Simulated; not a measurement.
**CF6OSi: single points with varied inputs**

How do the results and run time of CF6OSi respond when the settings are drawn wide?

The runs use an electronic-structure code, Gaussian basis; the settings change from run to run.

## (1) The relaxed structure

The structure was relaxed beforehand with PBE0-D4 in a triple-zeta def2 set.

SMILES `FC(F)(F)O[Si](F)(F)F`, 9 atoms, charge 0, spin multiplicity 1.

Atoms are counted from 1 here; the program's logs count them from 0.

Bond lengths: F1–C2 1.326 Å, C2–F3 1.338 Å, C2–F4 1.322 Å, C2–O5 1.344 Å, O5–Si6 1.626 Å, Si6–F7 1.562 Å, Si6–F8 1.563 Å, Si6–F9 1.560 Å. Angles: F1–C2–F3 107.9°, F1–C2–F4 108.5°, F1–C2–O5 110.7°, F3–C2–F4 108.3°, F3–C2–O5 111.5°, F4–C2–O5 109.9°, C2–O5–Si6 129.7°, O5–Si6–F7 111.3°, O5–Si6–F8 111.2°, O5–Si6–F9 105.9°, F7–Si6–F8 109.0°, F7–Si6–F9 109.5°, F8–Si6–F9 109.9°.

## (2) B3LYP/6-31G*

This run has charge +1, multiplicity 2.

in.yaml

```yaml
crystal:
  periodic: [false, false, false]
  atoms:
    - {symbol: F, position_ang: [0.998907, -1.727800, -1.085265]}
    - {symbol: C, position_ang: [0.778652, -0.421351, -1.036416]}
    - {symbol: F, position_ang: [-0.337010, -0.165233, -1.729198]}
    - {symbol: F, position_ang: [1.786685, 0.195740, -1.628828]}
    - {symbol: O, position_ang: [0.673255, -0.005584, 0.237644]}
    - {symbol: Si, position_ang: [-0.647998, 0.415891, 1.085981]}
    - {symbol: F, position_ang: [-1.265851, 1.745975, 0.547943]}
    - {symbol: F, position_ang: [-1.734163, -0.706499, 1.037005]}
    - {symbol: F, position_ang: [-0.163978, 0.622562, 2.554133]}
basis:
  gaussian: {orbitals: "6-31G*"}
total_charge: 1
magnetization: {spin_polarized: true, initial_magnetization: 1}
hamiltonian: {xc: {name: B3LYP}}
output: {forces: true}
```

Command:

```bash
> dft run in.yaml --threads 4 --pin off --events-out ev --progress --plain --max-ram 11315MiB
```

What it wrote (excerpt; [...] marks lines left out):

```text
Functional definition: B3LYP
  name "B3LYP"
  cite "Stephens, Devlin, Chabalowski & Frisch, J. Phys. Chem. 98, 11623 (1994) doi:10.1021/j100096a001"
  cite "Becke, Phys. Rev. A 38, 3098 (1988) doi:10.1103/PhysRevA.38.3098"
  cite "Lee, Yang & Parr, Phys. Rev. B 37, 785 (1988) doi:10.1103/PhysRevB.37.785"
  cite "Vosko, Wilk & Nusair, Can. J. Phys. 58, 1200 (1980) doi:10.1139/p80-159"
[...]
1186 factors; integrals over basis functions are off by at most 1.1e-3 eV
[...]
mean field -27255.35050123 eV, -1001.6156565800 hartree, gradient 1.7e-5 eV, S^2 0.754188; 8 other end points of the search recorded, 0 dependent functions left out
[...]
reference -27255.35070321 eV, -1001.6156640026 hartree; 41, 40 occupied and 98, 99 virtual orbitals, 1186 factors
Total energy: -27255.35070321 eV, -1001.6156640026 hartree
Atom 0 at     0.998907    -1.727800    -1.085265 Å, force     0.025329    -0.091432     0.982759 eV/Å
Atom 1 at     0.778652    -0.421351    -1.036416 Å, force    -0.199984    -0.666021    -4.250631 eV/Å
Atom 2 at    -0.337010    -0.165233    -1.729198 Å, force     0.117115     0.097312     0.649043 eV/Å
Atom 3 at     1.786685     0.195740    -1.628828 Å, force     0.115722     0.319278     0.685298 eV/Å
Atom 4 at     0.673255    -0.005584     0.237644 Å, force     2.411691    -0.565540    -0.110000 eV/Å
Atom 5 at    -0.647998     0.415891     1.085981 Å, force    -3.412276     1.241630     3.173065 eV/Å
Atom 6 at    -1.265851     1.745975     0.547943 Å, force     0.308412     0.388391    -0.666765 eV/Å
Atom 7 at    -1.734163    -0.706499     1.037005 Å, force     0.158302    -0.614309    -0.469397 eV/Å
Atom 8 at    -0.163978     0.622562     2.554133 Å, force     0.475690    -0.109308     0.006628 eV/Å
Dipole moment:     0.263151    -0.079591    -0.096642 e Å
```

Run time: 13 s. Hardware: 4 threads of Arm Neoverse V1, shared host; peak memory 0.59 GiB.

Largest force 4.822 eV/Å, ⟨S²⟩ 0.754.

## (3) wB97X/def2-TZVPP

Set apart from the defaults: relativity set to scalar.

in.yaml: that of step 2 with these lines changed.

```diff
@@ -13,6 +13,4 @@
 basis:
-  gaussian: {orbitals: "6-31G*"}
-total_charge: 1
-magnetization: {spin_polarized: true, initial_magnetization: 1}
-hamiltonian: {xc: {name: B3LYP}}
+  gaussian: {orbitals: def2-TZVPP}
+hamiltonian: {xc: {name: wB97X}, pseudopotentials: {relativity: scalar}}
 output: {forces: true}
```

Same command.

What it wrote (excerpt; [...] marks lines left out):

```text
Functional definition: wB97X
  name "wB97X"
  cite "Chai & Head-Gordon, J. Chem. Phys. 128, 084106 (2008) doi:10.1063/1.2834918"
  cite "Becke, J. Chem. Phys. 107, 8554 (1997) doi:10.1063/1.475007"
[...]
  # The coefficients of nought are those of the uniform gas.
[...]
      + exact_x_lr(omega)
[...]
      + integral(e_c_pw_opposite_spin*poly(b97_u_opposite, 1, cos1, cos2, cos3, cos4))
1558 factors; their error is unknown
280 factors; integrals over basis functions are off by at most 2.6e-6 eV
[...]
mean field -27304.87269056 eV, -1003.4355634705 hartree, gradient 3.7e-5 eV, S^2 0.000000; 0 other end points of the search recorded, 0 dependent functions left out
[...]
reference -27304.87266658 eV, -1003.4355625894 hartree; 41, 41 occupied and 249, 249 virtual orbitals, 1558 factors
Total energy: -27304.87266658 eV, -1003.4355625894 hartree
Relativity: scalar
Atom 0 at     0.998907    -1.727800    -1.085265 Å, force     0.021992    -0.173756    -0.009847 eV/Å
Atom 1 at     0.778652    -0.421351    -1.036416 Å, force     0.046899     0.013001     0.072809 eV/Å
Atom 2 at    -0.337010    -0.165233    -1.729198 Å, force    -0.157143     0.038613    -0.084678 eV/Å
Atom 3 at     1.786685     0.195740    -1.628828 Å, force     0.131084     0.080318    -0.088854 eV/Å
Atom 4 at     0.673255    -0.005584     0.237644 Å, force    -0.014320     0.024023     0.064203 eV/Å
Atom 5 at    -0.647998     0.415891     1.085981 Å, force     0.053148    -0.006781    -0.007817 eV/Å
Atom 6 at    -1.265851     1.745975     0.547943 Å, force    -0.040368     0.087201    -0.039501 eV/Å
Atom 7 at    -1.734163    -0.706499     1.037005 Å, force    -0.068780    -0.078829    -0.010991 eV/Å
Atom 8 at    -0.163978     0.622562     2.554133 Å, force     0.027489     0.016212     0.104676 eV/Å
Dipole moment:    -0.008055     0.022421     0.059733 e Å
```

It took 13 s on 4 threads of Arm Neoverse V1, shared host; peak memory 1.2 GiB.

Largest force 0.183 eV/Å, dipole 0.31 D.

## (4) r2SCAN50/def2-TZVPP

Options: density fitting with def2-universal-jkfit, D3(BJ) dispersion.

in.yaml: that of step 3 with these lines changed.

```diff
@@ -13,4 +13,3 @@
 basis:
-  gaussian: {orbitals: def2-TZVPP}
-hamiltonian: {xc: {name: wB97X}, pseudopotentials: {relativity: scalar}}
-output: {forces: true}
+  gaussian: {orbitals: def2-TZVPP, fitting: {mean_field: def2-universal-jkfit}}
+hamiltonian: {xc: {name: r2SCAN50}, dispersion: d3bj}
```

Launched as before.

What it wrote (excerpt; [...] marks lines left out):

```text
Warning: the engine holds no damping parameters fitted to this dispersion correction and functional, so the run takes those fitted to r2scan50 beside the three-body term, which d3bj leaves out (hamiltonian.dispersion, under Limitations)
Functional definition: r2SCAN50
  name "r2SCAN50"
  cite "Bursch, Neugebauer, Ehlert & Grimme, J. Chem. Phys. 156, 134105 (2022) doi:10.1063/5.0086040"
  cite "Furness, Kaplan, Ning, Perdew & Sun, J. Phys. Chem. Lett. 11, 8208 (2020) doi:10.1021/acs.jpclett.0c02405"
  cite "Furness, Kaplan, Ning, Perdew & Sun, J. Phys. Chem. Lett. 11, 9248 (2020) doi:10.1021/acs.jpclett.0c03077"
  parent r2scan
[...]
742 factors; integrals over basis functions are off by at most 1.6e0 eV
[...]
mean field -27265.46640510 eV, -1001.9874091907 hartree, gradient 7.9e-5 eV, S^2 0.000000; 0 other end points of the search recorded, 0 dependent functions left out
reference -27265.46640931 eV, -1001.9874093453 hartree; 41, 41 occupied and 249, 249 virtual orbitals, 742 factors
Total energy: -27265.52764852 eV, -1001.9896598448 hartree
```

It took 6 s on 4 threads of Arm Neoverse V1, shared host; peak memory 0.59 GiB.

## (5) B3LYP5/6-31++G**

This run has a grid of angular degree 47, high accuracy.

in.yaml: that of step 4 with these lines changed.

```diff
@@ -13,3 +13,4 @@
 basis:
-  gaussian: {orbitals: def2-TZVPP, fitting: {mean_field: def2-universal-jkfit}}
-hamiltonian: {xc: {name: r2SCAN50}, dispersion: d3bj}
+  gaussian: {orbitals: "6-31++G**", final_grid: {core_spheres: 20, valence_spheres: 16, degree: 47}}
+hamiltonian: {xc: {name: B3LYP5}}
+accuracy: high
```

The command is unchanged.

What it wrote (excerpt; [...] marks lines left out):

```text
Functional definition: B3LYP5
  name "B3LYP5"
  cite "Stephens, Devlin, Chabalowski & Frisch, J. Phys. Chem. 98, 11623 (1994) doi:10.1021/j100096a001"
  cite "Becke, Phys. Rev. A 38, 3098 (1988) doi:10.1103/PhysRevA.38.3098"
  cite "Lee, Yang & Parr, Phys. Rev. B 37, 785 (1988) doi:10.1103/PhysRevB.37.785"
  cite "Vosko, Wilk & Nusair, Can. J. Phys. 58, 1200 (1980) doi:10.1139/p80-159"
[...]
3523 factors; integrals over basis functions are off by at most 3.6e-9 eV
[...]
mean field -27261.61520341 eV, -1001.8458801388 hartree, gradient 2.2e-8 eV, S^2 0.000000; 0 other end points of the search recorded, 0 dependent functions left out
reference -27261.61525326 eV, -1001.8458819707 hartree; 41, 41 occupied and 134, 134 virtual orbitals, 3523 factors
Total energy: -27261.61525326 eV, -1001.8458819707 hartree
```

Run time: 9 s. Hardware: 4 threads of Arm Neoverse V1, shared host; peak memory 1.1 GiB.

## (6) B97/pcseg-2

Options: finite nuclei.

in.yaml: that of step 5 with these lines changed.

```diff
@@ -13,4 +13,4 @@
 basis:
-  gaussian: {orbitals: "6-31++G**", final_grid: {core_spheres: 20, valence_spheres: 16, degree: 47}}
-hamiltonian: {xc: {name: B3LYP5}}
-accuracy: high
+  gaussian: {orbitals: pcseg-2, nuclear_model: gaussian}
+hamiltonian: {xc: {name: B97}}
+output: {forces: true}
```

Same command.

What it wrote (excerpt; [...] marks lines left out):

```text
Functional definition: B97
  name "B97"
  cite "Becke, J. Chem. Phys. 107, 8554 (1997) doi:10.1063/1.475007"
[...]
      + integral(e_c_pw_opposite_spin*poly(b97_u_opposite, cos0, cos1, cos2))
1527 factors; their error is unknown
[...]
mean field -27271.17755602 eV, -1002.1972901155 hartree, gradient 2.9e-5 eV, S^2 0.000000; 0 other end points of the search recorded, 0 dependent functions left out
[...]
reference -27271.17757713 eV, -1002.1972908916 hartree; 41, 41 occupied and 233, 233 virtual orbitals, 1527 factors
Total energy: -27271.17757713 eV, -1002.1972908916 hartree
Atom 0 at     0.998907    -1.727800    -1.085265 Å, force     0.073937    -0.426030    -0.022413 eV/Å
Atom 1 at     0.778652    -0.421351    -1.036416 Å, force     0.055630     0.005680     0.032533 eV/Å
Atom 2 at    -0.337010    -0.165233    -1.729198 Å, force    -0.343996     0.074595    -0.250576 eV/Å
Atom 3 at     1.786685     0.195740    -1.628828 Å, force     0.324028     0.196286    -0.197063 eV/Å
Atom 4 at     0.673255    -0.005584     0.237644 Å, force     0.071595     0.063972     0.216980 eV/Å
Atom 5 at    -0.647998     0.415891     1.085981 Å, force     0.018694     0.016352     0.069568 eV/Å
Atom 6 at    -1.265851     1.745975     0.547943 Å, force    -0.094280     0.202607    -0.075622 eV/Å
Atom 7 at    -1.734163    -0.706499     1.037005 Å, force    -0.165851    -0.168267    -0.001158 eV/Å
Atom 8 at    -0.163978     0.622562     2.554133 Å, force     0.060243     0.034805     0.227751 eV/Å
Dipole moment:    -0.006186     0.022132     0.059101 e Å
```

Wall time 11 s (4 threads of Arm Neoverse V1, shared host); peak memory 0.97 GiB.

Largest force 0.433 eV/Å, dipole 0.30 D.

## (7) HF/cc-pVTZ-DK

in.yaml: that of step 6 with these lines changed.

```diff
@@ -13,4 +13,3 @@
 basis:
-  gaussian: {orbitals: pcseg-2, nuclear_model: gaussian}
-hamiltonian: {xc: {name: B97}}
-output: {forces: true}
+  gaussian: {orbitals: cc-pVTZ-DK}
+hamiltonian: {xc: {name: HF}}
```

Same command.

What it wrote:

```text
Functional definition: HF
  name "HF"
  cite "Fock, Z. Phys. 61, 126 (1930) doi:10.1007/BF01340294"
  parent pbe
  exchange = exact_x
  correlation = 0
1893 factors; their error is unknown
mean field evaluation 1: about -27206.6732 eV, gradient 6.4e1 eV
mean field evaluation 2: about -27211.0268 eV, gradient 3.8e1 eV
mean field evaluation 4: about -27212.8247 eV, gradient 1.0e0 eV
mean field evaluation 8: about -27212.8270 eV, gradient 1.0e-1 eV
mean field -27213.20086323 eV, -1000.0666859535 hartree, gradient 1.0e-5 eV, S^2 0.000000; 0 other end points of the search recorded, 0 dependent functions left out
reference -27213.20086323 eV, -1000.0666859535 hartree; 41, 41 occupied and 233, 233 virtual orbitals, 1893 factors
Total energy: -27213.20086323 eV, -1000.0666859535 hartree
Relativity: scalar
```

It took 2.5 s on 4 threads of Arm Neoverse V1, shared host; peak memory 0.7 GiB.

## (8) B2PLYP/aug-pcseg-2

This run has a point charge of 2.00 e beside it.

in.yaml: that of step 7 with these lines changed.

```diff
@@ -13,3 +13,3 @@
 basis:
-  gaussian: {orbitals: cc-pVTZ-DK}
-hamiltonian: {xc: {name: HF}}
+  gaussian: {orbitals: aug-pcseg-2, point_charges: [{charge: 2.00, position_ang: [6.343, -0.595, 0.424]}]}
+hamiltonian: {xc: {name: B2PLYP}}
```

Same command.

What it wrote (excerpt; [...] marks lines left out):

```text
Functional definition: B2PLYP
  name "B2PLYP"
  cite "Grimme, J. Chem. Phys. 124, 034108 (2006) doi:10.1063/1.2148954"
  cite "Becke, Phys. Rev. A 38, 3098 (1988) doi:10.1103/PhysRevA.38.3098"
  cite "Lee, Yang & Parr, Phys. Rev. B 37, 785 (1988) doi:10.1103/PhysRevB.37.785"
[...]
2804 factors; integrals over basis functions are off by at most 9.7e-4 eV
[...]
mean field -27248.35182913 eV, -1001.3584601244 hartree, gradient 3.6e-6 eV, S^2 0.000000; 0 other end points of the search recorded, 0 dependent functions left out
13 core orbitals not correlated: weight in the atoms' cores, before any rotation towards them, 1.000 or more for the frozen orbitals, at most 0.000 for the correlated occupied ones
reference -27248.35203889 eV, -1001.3584678328 hartree; 28, 28 occupied and 377, 377 virtual orbitals, 2804 factors
second order -62.73878163 eV of doubles, -0.00000000 eV of singles
Total energy: -27265.29150993 eV, -1001.9809819116 hartree
```

Wall time 30 s (4 threads of Arm Neoverse V1, shared host); peak memory 2.9 GiB.

## (9) wB97X/6-31++G**

This run has relativity set to none, high accuracy, the search for lower states set to full.

in.yaml: that of step 8 with these lines changed.

```diff
@@ -13,3 +13,6 @@
 basis:
-  gaussian: {orbitals: aug-pcseg-2, point_charges: [{charge: 2.00, position_ang: [6.343, -0.595, 0.424]}]}
-hamiltonian: {xc: {name: B2PLYP}}
+  gaussian: {orbitals: "6-31++G**"}
+hamiltonian: {xc: {name: wB97X}, pseudopotentials: {relativity: none}}
+accuracy: high
+scf: {lower_state_search: full}
+output: {forces: true}
```

Same command.

What it wrote (excerpt; [...] marks lines left out):

```text
Functional definition: wB97X
  name "wB97X"
  cite "Chai & Head-Gordon, J. Chem. Phys. 128, 084106 (2008) doi:10.1063/1.2834918"
  cite "Becke, J. Chem. Phys. 107, 8554 (1997) doi:10.1063/1.475007"
[...]
  # The coefficients of nought are those of the uniform gas.
[...]
      + exact_x_lr(omega)
[...]
      + integral(e_c_pw_opposite_spin*poly(b97_u_opposite, 1, cos1, cos2, cos3, cos4))
3523 factors; integrals over basis functions are off by at most 3.6e-9 eV
597 factors; integrals over basis functions are off by at most 2.1e-9 eV
[...]
mean field -27265.62912221 eV, -1001.9933889341 hartree, gradient 2.5e-8 eV, S^2 0.000000; 0 other end points of the search recorded, 0 dependent functions left out
[...]
reference -27265.62911624 eV, -1001.9933887148 hartree; 41, 41 occupied and 134, 134 virtual orbitals, 3523 factors
Total energy: -27265.62911624 eV, -1001.9933887148 hartree
Atom 0 at     0.998907    -1.727800    -1.085265 Å, force     0.082437    -0.526948    -0.020459 eV/Å
Atom 1 at     0.778652    -0.421351    -1.036416 Å, force     0.029297     0.064450     0.228154 eV/Å
Atom 2 at    -0.337010    -0.165233    -1.729198 Å, force    -0.443286     0.106940    -0.244683 eV/Å
Atom 3 at     1.786685     0.195740    -1.628828 Å, force     0.411284     0.245695    -0.245275 eV/Å
Atom 4 at     0.673255    -0.005584     0.237644 Å, force     0.413639    -0.062686    -0.081938 eV/Å
Atom 5 at    -0.647998     0.415891     1.085981 Å, force     0.240186    -0.074416    -0.146192 eV/Å
Atom 6 at    -1.265851     1.745975     0.547943 Å, force    -0.381129     0.821995    -0.348527 eV/Å
Atom 7 at    -1.734163    -0.706499     1.037005 Å, force    -0.660616    -0.702568    -0.055932 eV/Å
Atom 8 at    -0.163978     0.622562     2.554133 Å, force     0.308187     0.127537     0.914850 eV/Å
Dipole moment:    -0.012090     0.023269     0.058270 e Å
```

It took 32 s on 4 threads of Arm Neoverse V1, shared host; peak memory 1.5 GiB.

Largest force 0.974 eV/Å, dipole 0.31 D.

## (10) BHLYP/def2-SVP

Options: charge +1, multiplicity 2, a point charge of 1.00 e beside it, D4 dispersion, the search for lower states set to light.

in.yaml: that of step 9 with these lines changed.

```diff
@@ -13,6 +13,6 @@
 basis:
-  gaussian: {orbitals: "6-31++G**"}
-hamiltonian: {xc: {name: wB97X}, pseudopotentials: {relativity: none}}
-accuracy: high
-scf: {lower_state_search: full}
-output: {forces: true}
+  gaussian: {orbitals: def2-SVP, point_charges: [{charge: 1.00, position_ang: [4.709, 0.028, -0.649]}]}
+total_charge: 1
+magnetization: {spin_polarized: true, initial_magnetization: 1}
+hamiltonian: {xc: {name: BHLYP}, dispersion: d4}
+scf: {lower_state_search: light}
```

The command is unchanged.

What it wrote:

```text
Functional definition: BHLYP
  name "BHLYP"
  cite "Becke, J. Chem. Phys. 98, 1372 (1993) doi:10.1063/1.464304"
  cite "Becke, Phys. Rev. A 38, 3098 (1988) doi:10.1103/PhysRevA.38.3098"
  cite "Lee, Yang & Parr, Phys. Rev. B 37, 785 (1988) doi:10.1103/PhysRevB.37.785"
  parameter a = 0.5
  exchange = (1 - a)*b88_x + a*exact_x
  correlation = lyp_c
1212 factors; integrals over basis functions are off by at most 9.7e-4 eV
mean field evaluation 1: about -27218.0097 eV, gradient 5.2e1 eV
mean field evaluation 2: about -27215.2636 eV, gradient 6.2e1 eV
mean field evaluation 4: about -27226.6086 eV, gradient 1.7e0 eV
mean field evaluation 8: about -27226.7993 eV, gradient 7.3e-1 eV
mean field evaluation 16: about -27226.8130 eV, gradient 7.0e-2 eV
mean field evaluation 32: about -27226.8144 eV, gradient 2.8e-4 eV
mean field -27226.81441717 eV, -1000.5669748335 hartree, gradient 2.6e-5 eV, S^2 0.757949; 4 other end points of the search recorded, 0 dependent functions left out
reference -27226.81453818 eV, -1000.5669792802 hartree; 41, 40 occupied and 89, 90 virtual orbitals, 1212 factors
Total energy: -27227.06064154 eV, -1000.5760234120 hartree
```

It took 9 s on 4 threads of Arm Neoverse V1, shared host.

⟨S²⟩ 0.758.

## (11) All runs side by side

```csv
level,charge,multiplicity,geometry,functions,energy (eV),time
B3LYP/6-31G*,1,2,relaxed,139,-27255.351,13 s
wB97X/def2-TZVPP,0,1,relaxed,290,-27304.873,13 s
r2SCAN50/def2-TZVPP,0,1,relaxed,290,-27265.528,6 s
B3LYP5/6-31++G**,0,1,relaxed,175,-27261.615,9 s
B97/pcseg-2,0,1,relaxed,274,-27271.178,11 s
HF/cc-pVTZ-DK,0,1,relaxed,274,-27213.201,2.5 s
B2PLYP/aug-pcseg-2,0,1,"relaxed, point charge",418,-27265.292,30 s
wB97X/6-31++G**,0,1,relaxed,175,-27265.629,32 s
BHLYP/def2-SVP,1,2,"relaxed, point charge",130,-27227.061,9 s
```

## (12) Summary of results

| quantity | value |
| --- | --- |
| runs | 9 |
| quickest | HF/cc-pVTZ-DK, 2.5 s |
| slowest | wB97X/6-31++G**, 32 s |
| spread of total energies, same state and geometry | 91.7 eV |
| dipole, same state and geometry | 0.30 to 0.31 D |

Run time spans a factor of 13, from HF/cc-pVTZ-DK to wB97X/6-31++G**. The jobs differ in tasks and options as well as level. Total energies at one charge and spin differ by 92 eV between levels, so only differences within one level mean anything. Some of these runs are scalar-relativistic and others not, which shifts the totals of all-electron atoms past neon by several eV an atom and more; core potentials, where a basis has them, take the core out of the total altogether. At the PBE0-D4/def2-TZVP geometry and in the same state, the sound runs without point charges leave forces up to 0.97 eV/Å (wB97X/6-31++G**). At that geometry and state the dipole changes by 1 % between the lowest and highest value.
